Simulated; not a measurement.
**TaCl2F3: trial inputs and their diagnosis**

3 inputs were typed for TaCl2F3. Each is run as it stands; the log then has to tell whether the result can be used.

Program: an electronic-structure code, Gaussian basis. Level of theory: the settings change from run to run. These are calculated values, not measurements.

## (1) The molecule

The geometry comes from an earlier relaxation with PBE0-D4 in a triple-zeta def2 set; it is a stationary point. Ta takes a core potential in def2 sets; no spin-orbit term is included.

SMILES `[F][Ta]([F])([F])([Cl])[Cl]`, 6 atoms, charge 0, spin multiplicity 1.

Atoms are counted from 1 here; the program's logs count them from 0.

Bond lengths: F1–Ta2 1.875 Å, Ta2–F3 1.847 Å, Ta2–F4 1.875 Å, Ta2–Cl5 2.273 Å, Ta2–Cl6 2.273 Å. Angles: F1–Ta2–F3 87.6°, F1–Ta2–F4 175.1°, F1–Ta2–Cl5 91.3°, F1–Ta2–Cl6 91.3°, F3–Ta2–F4 87.6°, F3–Ta2–Cl5 121.5°, F3–Ta2–Cl6 121.5°, F4–Ta2–Cl5 91.3°, F4–Ta2–Cl6 91.3°, Cl5–Ta2–Cl6 117.0°.

## (2) Attempt 1

Contents of in.yaml:

```yaml
crystal:
  periodic: [false, false, false]
  atoms:
    - {symbol: F, position_ang: [-1.041332, 0.837467, -1.394912]}
    - {symbol: Ta, position_ang: [-0.209488, 0.168295, 0.123741]}
    - {symbol: F, position_ang: [-1.293824, -1.286250, 0.234365]}
    - {symbol: F, position_ang: [1.037404, -0.851195, 1.525630]}
    - {symbol: Cl, position_ang: [1.669152, -0.076795, -1.497408]}
    - {symbol: Cl, position_ang: [0.108599, 2.231796, 1.192040]}
basis:
  gaussian: {orbitals: cc-pVTZ-PP}
hamiltonian: {xc: {name: PBE-QIDH}}
```

The run is started by

```console
$ dft run in.yaml --threads 4 --pin off --events-out ev --progress --plain --max-ram 10444MiB
```

Output:

```text
Functional definition: PBE-QIDH
  name "PBE-QIDH"
  cite "Brémond, Sancho-García, Pérez-Jiménez & Adamo, J. Chem. Phys. 141, 031101 (2014) doi:10.1063/1.4890314"
  cite "Perdew, Burke & Ernzerhof, Phys. Rev. Lett. 77, 3865 (1996) doi:10.1103/PhysRevLett.77.3865"
  parameter a = 3^(-1/3)
  parameter c = 1/3
  exchange = (1 - a)*pbe_x + a*exact_x
  correlation = (1 - c)*pbe_c + c*(mp2_os + mp2_ss)
Error: <dir> the basis set cc-pVTZ-PP has no functions for F
```

It took 0.05 s on 4 threads of AMD EPYC 9R45, shared host.

Diagnosis: Refused before any calculation. The basis set is misnamed or doesn't suit the job. Its coordinates are also moved off the relaxed structure. Cure: name an orbital basis set that the library holds for every element here.

## (3) Attempt 2

Contents of in.yaml:

```yaml
crystal:
  periodic: [false, false, false]
  atoms:
    - {symbol: F, position_ang: [-1.127982, 0.677455, -1.335360]}
    - {symbol: Ta, position_ang: [-0.038405, -0.116922, 0.051205]}
    - {symbol: F, position_ang: [-1.316327, -1.279081, 0.283104]}
    - {symbol: F, position_ang: [0.992915, -0.851024, 1.377797]}
    - {symbol: Cl, position_ang: [1.627602, -0.323736, -1.511823]}
    - {symbol: D, position_ang: [-0.028310, 1.887836, 1.175022]}
basis:
  gaussian: {orbitals: def2-SVP, fitting: {mean_field: def2-universal-jkfit}, nuclear_model: gaussian}
hamiltonian: {xc: {name: wB97X}}
scf: {lower_state_search: off}
output: {forces: true}
```

Same command.

Output:

```text
Error: YAML parse error: error: line 9 column 16: `D` is not an element symbol (H … Og, case-exact)
  --> <input>:9:16
   |
 7 |     - {symbol: F, position_ang: [0.992915, -0.851024, 1.377797]}
 8 |     - {symbol: Cl, position_ang: [1.627602, -0.323736, -1.511823]}
 9 |     - {symbol: D, position_ang: [-0.028310, 1.887836, 1.175022]}
   |                ^ `D` is not an element symbol (H … Og, case-exact)
10 | basis:
11 |   gaussian: {orbitals: def2-SVP, fitting: {mean_field: def2-universal-jkfit}, nu…
   |
```

Wall time 0.05 s (4 threads of AMD EPYC 9R45, shared host).

**Diagnosis.** The program refused the input. An element symbol is wrong. Its coordinates are also moved off the relaxed structure. Fix: correct the symbol.

## (4) Attempt 3

Contents of in.yaml:

```yaml
crystal:
  periodic: [false, false, false]
  atoms:
    - {symbol: F, position_ang: [-1.184942, 0.628897, -1.370102]}
    - {symbol: Ta, position_ang: [-0.023173, -0.034997, 0.039124]}
    - {symbol: F, position_ang: [-1.287953, -1.352093, 0.290835]}
    - {symbol: F, position_ang: [0.940124, -0.880476, 1.340592]}
    - {symbol: Cl, position_ang: [1.632689, -0.302225, -1.529143]}
    - {symbol: Cl, position_ang: [-0.051134, 1.866773, 1.129287]}
basis:
  gaussian: {orbitals: def2-SVPD, final_grid: {core_spheres: 5, valence_spheres: 4, degree: 11}}
hamiltonian: {xc: {name: wB97M-V}}
outputs: {forces: true}
output: {forces: true}
```

Same command.

Output:

```text
Error: YAML parse error: error: line 13 column 1: unknown field `outputs`, expected one of crystal, accuracy, basis, kpoints, hamiltonian, magnetization, projection, total_charge, correlation, batch, efield, external_charges, scf, relax, neb, saddle, md, ramp, phonons, dielectric, real_time, elastic, magnetic_configurations, gw, evaluate, workflow, output, checkpoint, execution
  --> <input>:13:1
   |
11 |   gaussian: {orbitals: def2-SVPD, final_grid: {core_spheres: 5, v…
12 | hamiltonian: {xc: {name: wB97M-V}}
13 | outputs: {forces: true}
   | ^ unknown field `outputs`, expected one of crystal, accuracy, basis, kpoints, hamiltonian, magnetization, projection, total_charge, correlation, batch, efield, external_charges, scf, relax, neb, saddle, md, ramp, phonons, dielectric, real_time, elastic, magnetic_configurations, gw, evaluate, workflow, output, checkpoint, execution
14 | output: {forces: true}
   |
```

Wall time 0.05 s (4 threads of AMD EPYC 9R45, shared host).

Diagnosis: The program refused the input. The input holds a key that doesn't belong there. Its coordinates are also moved off the relaxed structure. 

## (5) How the tries ended

| attempt | level | ended | cause | time |
| --- | --- | --- | --- | --- |
| 1 | PBE-QIDH/cc-pVTZ-PP | refused | the basis set is misnamed or doesn't suit the job | 0.05 s |
| 2 | wB97X/def2-SVP | refused | an element symbol is wrong | 0.05 s |
| 3 | wB97M-V/def2-SVPD | refused | the input holds a key that doesn't belong there | 0.05 s |

In words: 3 refused. A refusal costs next to no computing time.
